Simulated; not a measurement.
# CO on a GaAs(110) slab cut from the F-43m phase: a probe moved over the surface at fixed height

How does the energy of CO on a GaAs(110) slab cut from the F-43m phase (6 atoms of substrate and one adsorbate in a 1 × 1 cell) change over two coordinates at once? A grid of runs gives the map.

Method: DFT PBE+D3(BJ), scalar-relativistic, plane waves, PAW.

4 further runs of the same task are left out: 4 set aside as unsound or not needed.

**1. The system as given**

The structure is cubic, space group F-43m (No. 216). Conventional cell: a = 5.676 Å, b = 5.676 Å, c = 5.676 Å, α = 90.00°, β = 90.00°, γ = 90.00°. Ga (site symmetry -43m) has 4 As at 2.46 Å as nearest neighbours. As (site symmetry -43m) is surrounded by 4 Ga at 2.46 Å.

Structure file:

```cif
data_structure
_symmetry_space_group_name_H-M 'F-43m'
_symmetry_Int_Tables_number 216
_cell_length_a 5.6762
_cell_length_b 5.6762
_cell_length_c 5.6762
_cell_angle_alpha 90.000
_cell_angle_beta 90.000
_cell_angle_gamma 90.000
_cell_volume 182.89
loop_
_atom_site_label
_atom_site_type_symbol
_atom_site_symmetry_multiplicity
_atom_site_Wyckoff_symbol
_atom_site_fract_x
_atom_site_fract_y
_atom_site_fract_z
_atom_site_occupancy
Ga1 Ga 4 a 0.00000 0.00000 0.00000 1
As1 As 4 c 0.25000 0.25000 0.25000 1
```

This cell was relaxed beforehand with the same method: volume 22.86 Å³/atom, gap on the mesh 0.43 eV.

**2. Plan of the scan**

Atoms count from 1 in the order of the input.

CO (O end down) is moved over the surface cell at a fixed height above a rigid substrate; the origin of the map has the adsorbate above As6; the height is held at 3.80 Å.

First coordinate, position of O7 along the first surface vector, from above As6: 4 values from 0.00 to 0.75, periodic. Second coordinate, position of O7 along the second surface vector, from above As6: 4 values from 0.00 to 0.75, periodic.

Nothing else is relaxed. Points are written as (first, second).

The two vectors of the plane (Å): (4.014, 0.000, 0.000); (0.000, 5.676, 0.000).

Of the runs on the grid, 8 are shown in the steps below; the others differ only in the two coordinates.

**3. Point (0/4, 0/4) of the map's two axes**

A dipole layer in the vacuum cancels the field that periodic copies would set up if the slab's two faces differ.

Input file input.yaml:

```yaml
crystal:
  lattice:
    - [4.0137031122, 0.0, 0.0]
    - [0.0, 5.6762333766, 0.0]
    - [0.0, 0.0, 23.3352699183]
  atoms:
    - { symbol: Ga, position: [0.5, 0.5, 0.1714143446] }
    - { symbol: As, position: [0.0, 0.25, 0.1714143446] }
    - { symbol: Ga, position: [0.0, 0.065383528, 0.268003505] }
    - { symbol: As, position: [0.5, 0.8102208721, 0.2504948971] }
    - { symbol: Ga, position: [0.5, 0.4894639658, 0.322854636] }
    - { symbol: As, position: [0.0, 0.2887573246, 0.3593388869] }
    - { symbol: O, position: [0.0, 0.2887573246, 0.5221825143] }
    - { symbol: C, position: [0.0, 0.2887573246, 0.5714641384] }
basis:
  ecutwfc: 420
kpoints:
  mp_grid: { grid: [7, 5, 1] }
hamiltonian:
  xc: pbe
  pseudopotentials: { kind: paw, paw: { folder: soft_1 } }
  dispersion: d3bj
scf:
  occupations: { method: gaussian, width: 0.05 }
output:
  forces: true
  eigenvalues: true
efield:
  axis: 3
  dipole_correction: true
  ramp_width: 0.04
```

Command:

```
> dft run input.yaml --threads 2 --pin off --max-ram 6144MiB --backend cpu --events-out ev --progress --plain --runs-dir out
```

What it wrote (excerpt; [...] marks lines left out):

```text
Warning: RAYON_NUM_THREADS=2 ignored (pool sized by the plan → 2); use --threads N
[...]
Pseudopotentials: kind: paw
Pseudopotential: Ga, paw, valence charge 13, recommended cutoff 420 eV (normal), <dir>
Pseudopotential: As, paw, valence charge 15, recommended cutoff 420 eV (normal), <dir>
Pseudopotential: O, paw, valence charge 6, recommended cutoff 420 eV (normal), <dir>
Pseudopotential: C, paw, valence charge 4, recommended cutoff 420 eV (normal), <dir>
Functional definition: PBE
[...]
Crystal: 8 atoms, lattice volume = 531.641 Å³
Basis set: ecut = 420 eV, 10439 PW (Γ), exchange–correlation on 54×80×320 points (8 copies of the dense FFT grid, shifted against one another)
[...]
E sigma→0 (E₀):  -26735.391002 eV
Fermi energy:    -1.000522 eV
Dipole field:    D = -0.020028 V/Å  (p = -0.058842 e·Å, saw-weighted, corrected)
Work function:   Φ+ = 4.9010 eV   Φ− = 4.4336 eV
Levels:          The Fermi level and band energies are counted from a zero that moves with the ramp; work functions are not
[...]
--- Forces (eV/Å), atoms counted from 1 ---
  atom   1  Ga    -0.00000000    -0.32514076     1.04141268
  atom   2  As     0.00000000     0.33107471    -1.05092699
  atom   3  Ga     0.00000000     0.00179379     0.00949887
  atom   4  As     0.00000000     0.00176478    -0.00441820
  atom   5  Ga    -0.00000000    -0.00497112     0.00197254
  atom   6  As    -0.00000000    -0.00789093     0.00211863
  atom   7  O      0.00000000     0.00549822     1.54701824
  atom   8  C     -0.00000000    -0.00215111    -1.54663916
[...]
--- Band table (eV; the first three rows and the last of 12) ---
[...]
```

Wall time 28 s (2 threads of Arm Neoverse V2, shared host); peak memory 0.83 GiB.

Read from this run: gap on the mesh 0.41 eV (a mesh can miss band crossings, so it may be none); dipole along +c -0.059 e·Å per cell.

**4. Point (0/4, 2/4) of the map's two axes**

input.yaml, as its differences from that of step 3:

```diff
@@ -12,4 +12,4 @@
     - { symbol: As, position: [0.0, 0.2887573246, 0.3593388869] }
-    - { symbol: O, position: [0.0, 0.2887573246, 0.5221825143] }
-    - { symbol: C, position: [0.0, 0.2887573246, 0.5714641384] }
+    - { symbol: O, position: [0.0, 0.7887573246, 0.5221825143] }
+    - { symbol: C, position: [0.0, 0.7887573246, 0.5714641384] }
 basis:
```

Command:

```
> dft run input.yaml --threads 2 --pin off --max-ram 6144MiB --backend cpu --events-out ev --progress --plain --runs-dir out
```

What it wrote (excerpt; [...] marks lines left out):

```text
[...]
SCF converged after 11 iterations
Free energy (F): -26735.395878 eV
[...]
E sigma→0 (E₀):  -26735.395878 eV
Fermi energy:    -1.025930 eV
Dipole field:    D = -0.022349 V/Å  (p = -0.065662 e·Å, saw-weighted, corrected)
Work function:   Φ+ = 4.9509 eV   Φ− = 4.4294 eV
Levels:          The Fermi level and band energies are counted from a zero that moves with the ramp; work functions are not
[...]
  atom   2  As     0.00000000     0.32969712    -1.04676516
  atom   3  Ga     0.00000000    -0.00569242     0.01345306
  atom   4  As     0.00000000     0.00065123    -0.00645048
  atom   5  Ga    -0.00000000     0.00217060     0.01242343
  atom   6  As    -0.00000000    -0.00292767     0.01543657
  atom   7  O     -0.00000000    -0.00400928     1.51731196
  atom   8  C      0.00000000     0.00173794    -1.54798444
[...]
--- Band table (eV; the first three rows and the last of 12) ---
[...]
```

Wall time 28 s (2 threads of Arm Neoverse V2, shared host); peak memory 0.83 GiB.

This gives gap on the mesh 0.41 eV (a mesh can miss band crossings, so it may be none); dipole along +c -0.066 e·Å per cell.

**5. Grid point (2/4, 0/4) of the map's two axes**

input.yaml, as its differences from that of step 4:

```diff
@@ -12,4 +12,4 @@
     - { symbol: As, position: [0.0, 0.2887573246, 0.3593388869] }
-    - { symbol: O, position: [0.0, 0.7887573246, 0.5221825143] }
-    - { symbol: C, position: [0.0, 0.7887573246, 0.5714641384] }
+    - { symbol: O, position: [0.5, 0.2887573246, 0.5221825143] }
+    - { symbol: C, position: [0.5, 0.2887573246, 0.5714641384] }
 basis:
```

Command:

```
> dft run input.yaml --threads 2 --pin off --max-ram 6144MiB --backend cpu --events-out ev --progress --plain --runs-dir out
```

What it wrote (excerpt; [...] marks lines left out):

```text
Warning: RAYON_NUM_THREADS=2 ignored (pool sized by the plan → 2); use --threads N
[...]
[... 5 set-up lines as earlier in the session ...]
[...]
  atom   1  Ga    -0.00000000    -0.32320398     1.04197939
  atom   2  As     0.00000000     0.33036599    -1.04839355
  atom   3  Ga     0.00000000    -0.00173779     0.01147165
  atom   4  As     0.00000000     0.00117462    -0.00529904
  atom   5  Ga    -0.00000000    -0.00587883     0.00923449
  atom   6  As    -0.00000000    -0.00303708     0.01993539
  atom   7  O      0.00000000     0.00399897     1.52216650
  atom   8  C     -0.00000000    -0.00170790    -1.55106216
[...]
--- Band table (eV; the first three rows and the last of 12) ---
[...]
```

It took 28 s on 2 threads of Arm Neoverse V2, shared host; peak memory 0.83 GiB.

This gives gap on the mesh 0.41 eV (a mesh can miss band crossings, so it may be none); dipole along +c -0.064 e·Å per cell.

**6. The run at (0/4, 1/4) of the map's two axes**

input.yaml, as its differences from that of step 5:

```diff
@@ -12,4 +12,4 @@
     - { symbol: As, position: [0.0, 0.2887573246, 0.3593388869] }
-    - { symbol: O, position: [0.5, 0.2887573246, 0.5221825143] }
-    - { symbol: C, position: [0.5, 0.2887573246, 0.5714641384] }
+    - { symbol: O, position: [0.0, 0.5387573246, 0.5221825143] }
+    - { symbol: C, position: [0.0, 0.5387573246, 0.5714641384] }
 basis:
@@ -27,2 +27,6 @@
   eigenvalues: true
+  write_density: true
+  write_potential: true
+  elf: true
+  volumetric_format: npy
 efield:
```

Command:

```
> dft run input.yaml --threads 2 --pin off --max-ram 6144MiB --backend cpu --events-out ev --progress --plain --runs-dir out
```

What it wrote:

```text
[... 42 lines left out ...]
SCF 1 converged in 11 iterations: F = -26735.397549 eV  dr2 = 4.63e-8
WARN: The output density's exchange-correlation potential varies sharply where the density is thin. Do not read a vacuum level from v_tot or v_xc, or from such a field of the output density. On a cell that repeats whose density bears no net charge and no dipole along the vacuum's axis use v_es (v_loc + v_h of the components); under efield.dipole_correction with no amplitude use v_es + v_field, which holds any external_charges[].barrier, or the levels of the report's work_function block, which leave it out; under a non-zero efield.amplitude the vacuum is tilted and has no level; on a cell that repeats and bears such a dipole with no correction it is tilted too, and efield.dipole_correction with no amplitude gives each side of its ramp a level where efield: is served; in a cell that repeats whose density bears a net charge (total_charge, or a fill off its count) it is curved and has none; of a slab under crystal.periodic whose density bears no net charge use v_es, which has a level on each side, short of where the two are joined; of another it falls or rises all the way out and has none; of a slab beside external_charges read slab_vacuum_level instead, which it has where they leave it neutral. The grid or the basis barely resolves most such structure, and the values can differ between equally converged runs; as a rule a tighter scf.convergence.dr2_threshold does not remove it. Where the density itself ripples (under the LDA too) a higher basis.ecutwfc lessens it. The files hold the spikes' plane waves up to the density's cutoff. Files: v_tot_of_output_density and the like, and their columns of v_z.tsv (output.write_potential); v_xc_of_output_density and the like, and their columns of v_comp_z.tsv (output.write_potential_components). Measured: with its Gaussian average of σ = 0.25 Å subtracted twice, the exchange-correlation potential is over 0.1 eV at 4158 of the grid points where the equally averaged density (valence and model cores) is under 1e-3 e/Å³, and 1.58 eV at the most among them, at an averaged density of 3.8e-4 e/Å³. The input density's (outcome.potential() and, of a run that writes arrays, v_tot and v_xc) is over 0.1 eV, so measured, at 4158 points of its own thin density, 1.58 eV at the most. See output.write_potential in the manual, Limitations
SCF converged after 11 iterations
Free energy (F): -26735.397549 eV
Harris-Foulkes:  -26735.397549 eV  (|F-HF|=5.51e-8)
Internal energy: -26735.397549 eV  (E = F + TS)
E sigma→0 (E₀):  -26735.397549 eV
Fermi energy:    -1.011789 eV
Dipole field:    D = -0.020967 V/Å  (p = -0.061602 e·Å, saw-weighted, corrected)
Work function:   Φ+ = 4.9203 eV   Φ− = 4.4310 eV
Levels:          The Fermi level and band energies are counted from a zero that moves with the ramp; work functions are not
--- Per-component energies (eV) ---
  E_band       = -1821.961094
  E_kinetic    = 864.270819
  E_local      = -70188.648144  (includes V_loc(G=0)·N_el)
  E_nonlocal   = -1385.188804
  E_hartree    = 35505.779742
  E_xc         = -511.737642
  E_vxc        = -526.758655  (∫ρ·V_xc dr)
  E_paw        = -12268.595317  (= ΣΔE_a)
  E_vpaw       = -1593.347489  (= ΣTr[D̂ρ^β])
  E_aug_tail   = 0.000112  (compensation charges beyond the density's cutoff)
  E_efield     = 0.000646  (sawtooth field / dipole correction)
  E_vefield    = -3.848346  (∫n·V_field dr)
  E_ewald      = 21249.963395
  E_disp       = -1.242356  (pairwise vdW)
  E_smearing   = -0.000000  (= −TS)
  E_closure    = 0.000000  (closes the sum)
  Σ components = -26735.397549   (vs F -26735.397549, Δ=0.00e0)
--- Forces (eV/Å), atoms counted from 1 ---
  atom   1  Ga    -0.00000000    -0.32316647     1.04289517
  atom   2  As     0.00000000     0.32935872    -1.04916472
  atom   3  Ga     0.00000000    -0.00195377     0.01327144
  atom   4  As     0.00000000    -0.00043228    -0.00625319
  atom   5  Ga    -0.00000000    -0.00144582     0.01141109
  atom   6  As    -0.00000000    -0.00434070     0.01235745
  atom   7  O      0.00000000     0.00604809     1.52167283
  atom   8  C     -0.00000000    -0.00408517    -1.54616056
  max |Σ_I F_I| component: 2.95e-5 eV/Å
--- Band table (eV; the first three rows and the last of 12) ---
  k-point 0: bands = ["-36.4521", "-36.4419", "-36.4367", "-36.4226", "-36.4211", "-36.0333", "-36.0244", "-35.9994", "-35.9866", "-35.9774", "-35.9411", "-35.9400", "-35.8636", "-35.8516", "-35.8295", "-25.4881", "-16.1725", "-16.1194", "-16.1033", "-16.0760", "-16.0513", "-16.0380", "-16.0089", "-15.9845", "-15.9732", "-15.9516", "-15.8811", "-15.8280", "-15.8237", "-15.7896", "-15.7877", "-13.0892", "-11.8399", "-11.1592", "-10.6077", "-8.1234", "-8.0059", "-7.3390", "-5.6732", "-5.6175", "-4.7052", "-3.8742", "-3.1875", "-2.5359", "-2.0981", "-2.0710", "-1.2136", "-0.4648", "0.4074", "1.0946", "1.3505", "1.6969", "1.7683", "1.9609", "2.6865", "3.2138", "3.2305"]
  k-point 1: bands = ["-36.4521", "-36.4419", "-36.4367", "-36.4226", "-36.4211", "-36.0333", "-36.0244", "-35.9994", "-35.9866", "-35.9774", "-35.9411", "-35.9400", "-35.8636", "-35.8516", "-35.8295", "-25.4881", "-16.1739", "-16.1191", "-16.1038", "-16.0754", "-16.0511", "-16.0381", "-16.0079", "-15.9839", "-15.9723", "-15.9517", "-15.8833", "-15.8292", "-15.8243", "-15.7892", "-15.7874", "-12.9591", "-11.8292", "-11.4078", "-10.6076", "-8.1276", "-8.0057", "-7.1533", "-5.9259", "-5.6141", "-4.8482", "-3.4123", "-3.0502", "-2.5892", "-2.0827", "-2.0019", "-1.4681", "-0.1778", "0.3895", "1.0077", "1.2687", "1.5148", "1.7696", "1.8332", "2.4956", "3.3155", "3.4791"]
  k-point 2: bands = ["-36.4521", "-36.4419", "-36.4367", "-36.4226", "-36.4211", "-36.0333", "-36.0244", "-35.9994", "-35.9866", "-35.9774", "-35.9411", "-35.9400", "-35.8636", "-35.8516", "-35.8295", "-25.4881", "-16.1762", "-16.1188", "-16.1045", "-16.0745", "-16.0508", "-16.0382", "-16.0061", "-15.9830", "-15.9710", "-15.9518", "-15.8867", "-15.8310", "-15.8252", "-15.7885", "-15.7871", "-12.6012", "-12.0201", "-11.7243", "-10.6073", "-8.1343", "-8.0053", "-6.8245", "-6.3069", "-5.6036", "-4.9987", "-3.0635", "-2.6731", "-2.2658", "-2.1055", "-1.9688", "-1.7382", "-0.4661", "0.3836", "0.8830", "1.1631", "1.6128", "1.7718", "1.9701", "2.6014", "3.5363", "3.7576"]
  k-point 11: bands = ["-36.4520", "-36.4418", "-36.4370", "-36.4215", "-36.4214", "-36.0323", "-36.0247", "-35.9998", "-35.9866", "-35.9770", "-35.9404", "-35.9401", "-35.8635", "-35.8519", "-35.8291", "-25.4796", "-16.1544", "-16.1025", "-16.0974", "-16.0799", "-16.0696", "-16.0685", "-16.0357", "-15.9757", "-15.9748", "-15.9336", "-15.8751", "-15.8461", "-15.8137", "-15.7982", "-15.7803", "-11.7308", "-11.3540", "-10.9480", "-10.5765", "-8.2279", "-8.1031", "-7.5765", "-7.0987", "-7.0039", "-5.4131", "-4.0585", "-3.9881", "-3.3325", "-3.1637", "-2.1847", "-1.7374", "-0.7602", "0.9937", "1.1016", "1.2949", "1.3910", "1.8904", "2.4753", "3.5708", "3.7968", "4.1246"]
```

Run time: 31 s. Hardware: 2 threads of Arm Neoverse V2, shared host; peak memory 0.84 GiB.

Read from this run: gap on the mesh 0.41 eV (a mesh can miss band crossings, so it may be none); dipole along +c -0.062 e·Å per cell.

Plane-averaged electrostatic potential energy of an electron across the slab, counted from the valence-band top:

z (Å), V (eV) and a bar:
```
     0.00       4.63 ############################
     0.29       4.63 ############################
     0.88       4.62 ############################
     1.17       4.61 ############################
     1.46       4.59 ############################
     2.04       4.45 ###########################
     2.33       4.24 ##########################
     2.63       3.78 ########################
     3.21       0.52 ########
     3.50      -0.47 ####
     3.79       0.65 #########
     4.38      -0.40 ####
     4.67      -1.00 #
     5.25      -0.49 ####
     5.54      -0.95 #
     5.83      -0.28 #####
     6.42      -0.55 ###
     6.71      -1.25 
     7.00      -0.65 ###
     7.58       0.97 ##########
     7.88      -0.35 ####
     8.17      -0.53 ###
     8.75       0.92 ##########
     9.04       1.62 #############
     9.33       3.22 #####################
     9.92       4.59 ###########################
    10.21       4.77 ############################
    10.50       4.84 #############################
    11.08       4.80 ############################
    11.38       4.58 ###########################
    11.67       3.45 ######################
    12.25       1.35 ############
    12.54       1.81 ##############
    12.83       1.96 ###############
    13.42       0.47 ########
    13.71       2.03 ###############
    14.00       3.86 ########################
    14.58       4.94 #############################
    14.88       5.05 ##############################
    15.46       5.11 ##############################
    15.75       5.12 ##############################
    16.04       5.12 ##############################
    16.63       5.12 ##############################
    16.92       5.12 ##############################
    17.21       5.12 ##############################
    17.79       5.12 ##############################
    18.08       5.12 ##############################
    18.38       5.12 ##############################
    18.96       5.12 ##############################
    19.25       5.12 ##############################
```

Density in a lattice plane of the grid's cell (edges 5.68 and 23.34 Å, at 0.000 of the third edge), which holds As and Ga and O and C.

Values in e/Å³, 12 rows by 6 columns:
```
0.00 0.00 0.00 0.00 0.00 0.00
0.00 0.00 0.00 0.00 0.00 0.00
0.00 0.00 0.00 0.00 0.00 0.00
0.00 0.00 0.00 0.00 0.00 0.00
0.00 0.00 0.10 1.78 0.54 0.01
0.00 0.00 0.06 2.36 0.42 0.01
0.01 0.10 0.15 0.03 0.00 0.00
0.10 0.62 1.51 0.20 0.03 0.02
3.05 1.15 0.10 0.02 0.03 0.13
0.13 6.43 6.99 0.17 0.02 0.01
0.00 0.02 0.01 0.01 0.00 0.00
0.00 0.00 0.00 0.00 0.00 0.00
```
Columns run along the first of these edges and rows up along the second, over one cell in 6 and 12 even steps from the bottom left corner. Atoms in the plane (fractional): As at (0.25, 0.17), Ga at (0.07, 0.27), As at (0.29, 0.36), O at (0.54, 0.52), C at (0.54, 0.57).

ELF in the same plane.

Ten even steps from ' ' (0.00) to '@' (0.98):
```
            
            
            
            
            
      ::..  
    %%@@@@++
  ..@@@@@@++
    --##**..
    ==@@%%  
..--        
**%%##++    
==**..++..  
::--==..  ..
..::--    ::
--**++--    
%%##++==    
**##==..    
  ..        
            
```
Columns run along the first of these edges and rows up along the second, over one cell in 6 and 20 even steps from the bottom left corner. Atoms in the plane (fractional): As at (0.25, 0.17), Ga at (0.07, 0.27), As at (0.29, 0.36), O at (0.54, 0.52), C at (0.54, 0.57).

Both are smooth fields of the valence electrons: close to the nuclei they are not physical.

The highest ELF values outside the cores: 1.00 beside C, off the lines to its neighbours, 0.8 Å from C; 0.92 beside O, off the lines to its neighbours, 0.6 Å from O; 0.90 beside As, off the lines to its neighbours, 1.4 Å from As.

**7. The run at (1/4, 0/4) of the map's two axes**

input.yaml, as its differences from that of step 6:

```diff
@@ -12,4 +12,4 @@
     - { symbol: As, position: [0.0, 0.2887573246, 0.3593388869] }
-    - { symbol: O, position: [0.0, 0.5387573246, 0.5221825143] }
-    - { symbol: C, position: [0.0, 0.5387573246, 0.5714641384] }
+    - { symbol: O, position: [0.25, 0.2887573246, 0.5221825143] }
+    - { symbol: C, position: [0.25, 0.2887573246, 0.5714641384] }
 basis:
@@ -27,6 +27,2 @@
   eigenvalues: true
-  write_density: true
-  write_potential: true
-  elf: true
-  volumetric_format: npy
 efield:
```

Command:

```
> dft run input.yaml --threads 2 --pin off --max-ram 6144MiB --backend cpu --events-out ev --progress --plain --runs-dir out
```

What it wrote (excerpt; [...] marks lines left out):

```text
[...]
SCF converged after 11 iterations
Free energy (F): -26735.395113 eV
[...]
E sigma→0 (E₀):  -26735.395113 eV
Fermi energy:    -1.009379 eV
Dipole field:    D = -0.020956 V/Å  (p = -0.061570 e·Å, saw-weighted, corrected)
Work function:   Φ+ = 4.9209 eV   Φ− = 4.4318 eV
Levels:          The Fermi level and band energies are counted from a zero that moves with the ramp; work functions are not
[...]
  atom   2  As     0.00027137     0.33069882    -1.04959240
  atom   3  Ga    -0.00134528    -0.00005532     0.01052601
  atom   4  As    -0.00055435     0.00143547    -0.00487807
  atom   5  Ga     0.00141615    -0.00548237     0.00566741
  atom   6  As    -0.00584356    -0.00525600     0.01178164
  atom   7  O      0.00894120     0.00465524     1.53359492
  atom   8  C     -0.00280395    -0.00190289    -1.54878195
[...]
--- Band table (eV; the first three rows and the last of 18) ---
[...]
```

It took 42 s on 2 threads of Arm Neoverse V2, shared host; peak memory 0.92 GiB.

This gives gap on the mesh 0.41 eV (a mesh can miss band crossings, so it may be none); dipole along +c -0.062 e·Å per cell.

(Part 1 of 2 ends here.)
